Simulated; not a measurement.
# BH3 on Rh (100)

This session takes Rh and sets out to prepare the clean (100) slab, then find where and how strongly BH3 adsorbs.

Program: an electronic-structure code. Level of theory: DFT PBE+D3(BJ), scalar-relativistic, plane waves, PAW. These are calculated values, not measurements.

3 further runs of the same task are left out: 1 that didn't finish, 2 set aside as unsound or not needed.

## 1. The starting structure

It takes space group Fm-3m (No. 225, cubic). Conventional cell: a = 3.793 Å, b = 3.793 Å, c = 3.793 Å, α = 90.00°, β = 90.00°, γ = 90.00°. Rh (site symmetry m-3m) has 12 Rh at 2.68 Å in its first shell of neighbours.

Structure file:

```
CELL_PARAMETERS angstrom
0.00000 1.89674 1.89674
1.89674 0.00000 1.89674
1.89674 1.89674 0.00000
ATOMIC_POSITIONS crystal
Rh 0.00000 0.00000 0.00000
```

This cell was relaxed beforehand with the same method: volume 13.65 Å³/atom, gap on the mesh none (metal).

## 2. The slab

Miller indices refer to the conventional cell of the relaxed bulk, Fm-3m (No. 225): a = 3.793 Å, b = 3.793 Å, c = 3.793 Å, α = 90.00°, β = 90.00°, γ = 90.00°.

A (100) slab, 5.7 Å thick as cut, with 17 Å of vacuum, in a 2×2 surface cell; its outer planes are Rh (top) and Rh (bottom).

The slab as cut. Layers, bottom to top:

| plane | atoms per cell | height over the lowest (Å) |
| --- | --- | --- |
| 1 | Rh4 | 0.00 |
| 2 | Rh4 | 1.90 |
| 3 | Rh4 | 3.79 |
| 4 | Rh4 | 5.69 |

## 3. Relaxing the clean slab

File input.yaml:

```yaml
crystal:
  lattice:
    - [5.3647950069, 0.0, 0.0]
    - [0.0, 5.3647950069, 0.0]
    - [0.0, 0.0, 22.6902243936]
  atoms:
    - { symbol: Rh, position: [0.25, 0.25, 0.3746106628] }
    - { symbol: Rh, position: [0.25, 0.75, 0.3746106628] }
    - { symbol: Rh, position: [0.75, 0.25, 0.3746106628] }
    - { symbol: Rh, position: [0.75, 0.75, 0.3746106628] }
    - { symbol: Rh, position: [0.5, 0.5, 0.4582035543] }
    - { symbol: Rh, position: [0.5, 0.0, 0.4582035543] }
    - { symbol: Rh, position: [0.0, 0.5, 0.4582035543] }
    - { symbol: Rh, position: [0.0, 0.0, 0.4582035543] }
    - { symbol: Rh, position: [0.75, 0.75, 0.5417964457] }
    - { symbol: Rh, position: [0.75, 0.25, 0.5417964457] }
    - { symbol: Rh, position: [0.25, 0.75, 0.5417964457] }
    - { symbol: Rh, position: [0.25, 0.25, 0.5417964457] }
    - { symbol: Rh, position: [0.0, 0.0, 0.6253893372] }
    - { symbol: Rh, position: [0.0, 0.5, 0.6253893372] }
    - { symbol: Rh, position: [0.5, 0.0, 0.6253893372] }
    - { symbol: Rh, position: [0.5, 0.5, 0.6253893372] }
basis:
  ecutwfc: 420
kpoints:
  mp_grid: { grid: [6, 6, 1] }
hamiltonian:
  xc: pbe
  dispersion: d3bj
scf:
  occupations: { method: gaussian, width: 0.1 }
output:
  forces: true
  eigenvalues: true
relax:
  adjacent_minimum: "off"
  f_tol: 0.03
  max_steps: 70
  constraints: [{ sites: [0, 1, 2, 3, 4, 5, 6, 7] }]
efield:
  axis: 3
  dipole_correction: true
  ramp_width: 0.04
```

Started as:

```console
dft run input.yaml --threads 4 --pin off --max-ram 10240MiB --backend cpu --events-out ev --progress --plain --runs-dir out
```

Output:

```text
Warning: RAYON_NUM_THREADS=4 ignored (pool sized by the plan → 4); use --threads N
Engine: dft, x86_64-unknown-linux-gnu
Pseudopotentials: kind: paw
Pseudopotential: Rh, paw, valence charge 17, recommended cutoff 420 eV (normal), Rh.paw
Functional definition: PBE
  parameter kappa = 0.804
  parameter beta = 0.06672455060314922
  exchange = pbe_x(kappa = kappa, mu = beta*pi^2/3)
  correlation = pbe_c(beta = beta)
Crystal: 16 atoms, lattice volume = 653.048 Å³
Basis set: ecut = 420 eV, 12683 PW (Γ), exchange–correlation on 72×72×320 points (8 copies of the dense FFT grid, shifted against one another)
Bands: 164, of which v1, the nominal top of the filled ones, is band 136 counted from 1 (135 counted from 0)
Symmetry: 32 space group operations
k-points: 10 of 36
Non-local potential: Rh, projectors of the file, l = 0: 3, l = 1: 2, l = 2: 2, l = 3: 1
PAW form: soft (Blöchl's): semilocal exchange-correlation on the pseudo side does not see the compensation charge
PAW one-centre angular grid: Rh, 590 points (default); XC on 64 Gauss nodes
Initial density: superposition of atomic densities (neutral atoms: chi_scale 0, normalization atom), corrected by the library's trained network
Initial wavefunctions: pseudopotential atomic-orbital guess
Functional: x = pbe(κ = 0.804, μ = 0.2195149727645171), c = pbe(β = 0.06672455060314922)
SCF iter   1: F=—  HF=-102444.640028 eV  |F-HF|=—  |Δ(HF+E_count)|=         —  Δρ=5.57e-3  dr2=7.32e-1  ethr=1.77e-3  p=0.000 e·Å  D=1.12e-13 V/Å  ΔV_dip=-0.00 eV  dr2_dipole=8.01e-7  V_vac-E_F(+/−)=4.75/4.75 eV  ⟨swp⟩=7.7  Hψ=6985  notcnv=0  defer=42
efield: sawtooth ramp at fractional position 0.9800 (placed from the atoms, in the widest stretch of the axis that holds none; the zero of the levels goes with the place), width 0.0400; the density the first Hamiltonian is built on has a dipole p = 0.000 e·Å; the dipole correction subtracts the counter field D = 1.12e-13 V/Å, which shifts the + side's vacuum level by -0.00 eV against the − side's; the planar-averaged density in the ramp window peaks in size at 4.2e-6 e/Å³
preconditioner: auto → LDOS  [metal: Δε(μ)=0.030 eV  Ē_g=5.201 eV  σ=0.100 eV  W_gap=0.17  n_scr=132 (ndim 8)  ℏωp=17.4 eV  f_vac=0.596  D(μ)=34.29/eV (n_scr^D=330)  β→1.0]
SCF iter   2: F=—  HF=-102444.632157 eV  |F-HF|=—  |Δ(HF+E_count)|=   7.87e-3  Δρ=4.68e-3  dr2=1.39e-1  ethr=2.69e-4  p=0.000 e·Å  D=7.24e-6 V/Å  ΔV_dip=-0.00 eV  dr2_dipole=3.09e-5  V_vac-E_F(+/−)=5.12/5.12 eV  ⟨swp⟩=2.0  Hψ=2492  notcnv=0  defer=121
SCF iter   3: F=—  HF=-102444.614718 eV  |F-HF|=—  |Δ(HF+E_count)|=   1.74e-2  Δρ=1.22e-3  dr2=3.43e-2  ethr=5.11e-5  p=0.000 e·Å  D=1.52e-5 V/Å  ΔV_dip=-0.00 eV  dr2_dipole=4.04e-6  V_vac-E_F(+/−)=5.03/5.03 eV  ⟨swp⟩=2.0  Hψ=2254  notcnv=0  defer=121
SCF iter   4: F=—  HF=-102444.613550 eV  |F-HF|=—  |Δ(HF+E_count)|=   1.17e-3  Δρ=5.39e-4  dr2=3.56e-3  ethr=1.26e-5  p=0.000 e·Å  D=3.28e-6 V/Å  ΔV_dip=-0.00 eV  dr2_dipole=8.74e-8  V_vac-E_F(+/−)=5.06/5.06 eV  ⟨swp⟩=2.0  Hψ=1986  notcnv=0  defer=121
SCF iter   5: F=—  HF=-102444.612784 eV  |F-HF|=—  |Δ(HF+E_count)|=   7.66e-4  Δρ=1.21e-4  dr2=4.07e-4  ethr=1.31e-6  p=-0.000 e·Å  D=-5.07e-6 V/Å  ΔV_dip=0.00 eV  dr2_dipole=9.08e-7  V_vac-E_F(+/−)=5.07/5.07 eV  ⟨swp⟩=2.0  Hψ=2227  notcnv=0  defer=121
SCF iter   6: F=-102444.612890 eV  HF=-102444.612877 eV  |F-HF|=1.28e-5  |Δ(HF+E_count)|=   9.29e-5  Δρ=3.09e-5  dr2=8.49e-6  ethr=8.27e-9  p=0.000 e·Å  D=3.25e-7 V/Å  ΔV_dip=-0.00 eV  dr2_dipole=8.24e-8  V_vac-E_F(+/−)=5.07/5.07 eV  ⟨swp⟩=15.9  Hψ=8874  notcnv=0
SCF 1 converged in 6 iterations: F = -102444.612890 eV  dr2 = 8.49e-6
relax step   1: F+E_penalty+E_count = -102444.61288953 eV  Δ(F+E_penalty+E_count) = +0.000e0 eV  max|allowed force component| = 3.170e-1 eV/Å  Δτ_max = 0.0000 Å  (6 SCF iters, dr2 threshold 2.25e-5 eV, accepted)
[... 18 lines left out ...]
relax step   2: F+E_penalty+E_count = -102444.63716897 eV  Δ(F+E_penalty+E_count) = -2.428e-2 eV  max|allowed force component| = 1.282e-1 eV/Å  Δτ_max = 0.0580 Å  (10 SCF iters, dr2 threshold 6.28e-6 eV, accepted)
[... 10 lines left out ...]
relax step   3: F+E_penalty+E_count = -102444.64216654 eV  Δ(F+E_penalty+E_count) = -4.998e-3 eV  max|allowed force component| = 3.578e-3 eV/Å  Δτ_max = 0.0225 Å  (7 SCF iters, dr2 threshold 1.03e-6 eV, accepted)
[... 8 lines left out ...]
relax step   4: F+E_penalty+E_count = -102444.64216727 eV  Δ(F+E_penalty+E_count) = -7.312e-7 eV  max|allowed force component| = 3.619e-3 eV/Å  Δτ_max = 0.0000 Å  (4 SCF iters, accepted)
SCF converged after 4 iterations
Free energy (F): -102444.642167 eV
Harris-Foulkes:  -102444.642167 eV  (|F-HF|=2.63e-8)
Internal energy: -102444.466270 eV  (E = F + TS)
E sigma→0 (E₀):  -102444.554219 eV
Entropy (-TS):   -0.175897 eV (-10.994 meV/atom)
Fermi energy:    4.184418 eV
Dipole field:    D = -0.000123 V/Å  (p = -0.000446 e·Å, saw-weighted, corrected)
Work function:   Φ+ = 5.0794 eV   Φ− = 5.0766 eV
Levels:          The Fermi level and band energies are counted from a zero that moves with the ramp; work functions are not
--- Per-component energies (eV) ---
  E_band       = -6224.625901
  E_kinetic    = 9162.470282
  E_local      = -424202.499758  (includes V_loc(G=0)·N_el)
  E_nonlocal   = 5691.780492
  E_hartree    = 205955.238182
  E_xc         = -3537.097608
  E_vxc        = -4438.476892  (∫ρ·V_xc dr)
  E_paw        = -57397.465594  (= ΣΔE_a)
  E_vpaw       = -4348.358581  (= ΣTr[D̂ρ^β])
  E_aug_tail   = 0.013591  (compensation charges beyond the density's cutoff)
  E_efield     = 0.000000  (sawtooth field / dipole correction)
  E_vefield    = -0.000216  (∫n·V_field dr)
  E_ewald      = 161890.394723
  E_disp       = -7.300581  (pairwise vdW)
  E_smearing   = -0.175897  (= −TS)
  E_closure    = 0.000000  (closes the sum)
  Σ components = -102444.642167   (vs F -102444.642167, Δ=0.00e0)
--- Forces (eV/Å), atoms counted from 1 ---
  atom   1  Rh     0.00000000     0.00000000     0.32947738
  atom   2  Rh     0.00000000     0.00000000     0.32947738
  atom   3  Rh     0.00000000    -0.00000000     0.32947738
  atom   4  Rh     0.00000000     0.00000000     0.32947738
  atom   5  Rh    -0.00000000    -0.00000000    -0.32659565
  atom   6  Rh    -0.00000000     0.00000000    -0.32659565
  atom   7  Rh    -0.00000000     0.00000000    -0.32659565
  atom   8  Rh     0.00000000    -0.00000000    -0.32659565
  atom   9  Rh    -0.00000000     0.00000000    -0.00361853
  atom  10  Rh    -0.00000000     0.00000000    -0.00361853
  atom  11  Rh    -0.00000000    -0.00000000    -0.00361853
  atom  12  Rh    -0.00000000     0.00000000    -0.00361853
  atom  13  Rh     0.00000000     0.00000000     0.00077157
  atom  14  Rh     0.00000000     0.00000000     0.00077157
  atom  15  Rh     0.00000000     0.00000000     0.00077157
  atom  16  Rh     0.00000000    -0.00000000     0.00077157
  max |Σ_I F_I| component: 1.39e-4 eV/Å
--- Band table (eV; the first three rows and the last of 10) ---
  k-point 0: bands = ["-74.7240", "-74.6633", "-74.6633", "-74.6300", "-74.6248", "-74.6071", "-74.6071", "-74.5687", "-74.0294", "-73.9931", "-73.9931", "-73.9855", "-73.9544", "-73.9485", "-73.9485", "-73.9099", "-42.8661", "-42.8661", "-42.8297", "-42.8297", "-42.8238", "-42.8238", "-42.7853", "-42.6117", "-42.6117", "-42.5343", "-42.5343", "-42.5211", "-42.4997", "-42.4997", "-42.4690", "-42.4547", "-42.4228", "-42.4228", "-42.3367", "-42.3367", "-42.2774", "-42.2774", "-42.2766", "-42.2766", "-42.0982", "-42.0982", "-42.0974", "-42.0974", "-42.0663", "-42.0663", "-42.0576", "-42.0576", "-41.7888", "-41.7640", "-41.7640", "-41.7572", "-41.7572", "-41.7561", "-41.7399", "-41.7340", "-41.7340", "-41.7184", "-41.7184", "-41.7155", "-41.7155", "-41.7040", "-41.6898", "-41.6898", "-3.1115", "-1.8791", "-1.7391", "-1.6792", "-1.5057", "-1.5057", "-1.5014", "-1.4895", "-1.4895", "-1.3267", "-1.3085", "-1.3085", "-0.8559", "-0.6305", "-0.5542", "-0.4927", "-0.2327", "-0.2327", "-0.2136", "-0.2136", "0.1212", "0.1212", "0.4265", "0.8273", "0.8273", "0.8318", "0.8318", "0.9876", "1.1830", "1.1830", "1.2021", "1.2021", "1.3613", "1.3613", "1.3921", "1.3921", "1.4829", "1.4829", "1.9572", "1.9572", "1.9959", "1.9959", "2.1505", "2.1505", "2.3740", "2.3740", "2.4212", "2.4212", "2.5424", "2.6131", "2.6131", "2.9482", "3.1004", "3.3873", "3.6123", "3.6271", "3.8988", "3.8988", "3.9156", "3.9156", "3.9199", "3.9199", "3.9589", "3.9589", "3.9611", "4.0415", "4.0415", "4.2389", "4.2389", "4.4896", "4.4905", "4.6427", "4.6558", "4.6558", "4.6653", "4.6653", "4.8340", "4.9606", "4.9606", "5.1244", "5.1438", "5.2044", "5.6994", "5.7457", "6.1053", "6.1053", "6.1090", "6.1090", "6.7122", "7.1112", "7.1112", "7.1372", "7.1372", "8.7916", "8.7916", "9.1587", "9.3179", "9.9612", "9.9612", "9.9814"]
[... 3 lines left out ...]
--- Relaxed structure (4 steps of the walk, 4 accepted, 0 SCFs on fresh bases) ---
  F+E_penalty+E_count = -102444.64216727 eV   max|allowed force component| = 3.619e-3 eV/Å
  atoms:
    - { symbol: Rh, position: [0.25, 0.25, 0.3746106628] }
    - { symbol: Rh, position: [0.25, 0.75, 0.3746106628] }
    - { symbol: Rh, position: [0.75, 0.25, 0.3746106628] }
    - { symbol: Rh, position: [0.75, 0.75, 0.3746106628] }
    - { symbol: Rh, position: [0.5, 0.5, 0.4582035543] }
    - { symbol: Rh, position: [0.5, 0.0, 0.4582035543] }
    - { symbol: Rh, position: [0.0, 0.5, 0.4582035543] }
    - { symbol: Rh, position: [0.0, 0.0, 0.4582035543] }
    - { symbol: Rh, position: [0.75, 0.75, 0.5422252614769271] }
    - { symbol: Rh, position: [0.75, 0.25, 0.5422252614769271] }
    - { symbol: Rh, position: [0.25, 0.75, 0.5422252614769271] }
    - { symbol: Rh, position: [0.25, 0.25, 0.5422252614769271] }
    - { symbol: Rh, position: [-3.8563823124393804e-37, 1.4023208408870473e-37, 0.6238280535792526] }
    - { symbol: Rh, position: [1.7529010511088091e-37, 0.5, 0.6238280535792526] }
    - { symbol: Rh, position: [0.5, -7.011604204435237e-38, 0.6238280535792526] }
    - { symbol: Rh, position: [0.5, 0.5, 0.6238280535792526] }
```

It took 66 s on 4 threads of Intel Xeon Platinum 8488C (Sapphire Rapids), shared host; peak memory 2.5 GiB.

Step by step:

```
step  E - E(step 1) (eV/cell)  largest force component (eV/Å)
   1                   0.0000                          0.3170
   2                  -0.0243                          0.1282
   3                  -0.0293                          0.0036
   4                  -0.0293                          0.0036
```

Step 1 is the start.

A dipole layer in the vacuum cancels the field that periodic copies would set up if the slab's two faces differ.

Atoms 1, 2, 3, 4, 5, 6, 7, 8 (counted from 1; the input counts from 0) are held at their places.

From the log: work function 5.08 eV.

Plane-averaged electrostatic potential energy of an electron across the slab, counted from the Fermi level:

(z (Å), V (eV)): (2.55, 5.08), (2.84, 5.08), (3.40, 5.08), (3.69, 5.08), (3.97, 5.08), (4.25, 5.08), (4.82, 5.07), (5.11, 5.07), (5.39, 5.06), (5.67, 5.04), (6.24, 4.93), (6.52, 4.78), (6.81, 4.45), (7.09, 3.75), (7.66, -1.52), (7.94, -9.99), (8.23, -18.66), (8.79, -18.38), (9.08, -10.09), (9.36, -3.58), (9.64, -5.50), (10.21, -20.86), (10.49, -21.93), (10.78, -16.53), (11.06, -7.87), (11.63, -7.62), (11.91, -16.30), (12.20, -21.90), (12.48, -21.08), (13.05, -6.05), (13.33, -4.48), (13.61, -11.38), (13.90, -19.26), (14.47, -17.82), (14.75, -8.81), (15.03, -0.80), (15.60, 3.87), (15.88, 4.50), (16.17, 4.80), (16.45, 4.95), (17.02, 5.05), (17.30, 5.06), (17.58, 5.07), (17.87, 5.08), (18.44, 5.08), (18.72, 5.08), (19.00, 5.08), (19.29, 5.08), (19.85, 5.08), (20.14, 5.08)

(Part 1 of 3 ends here.)
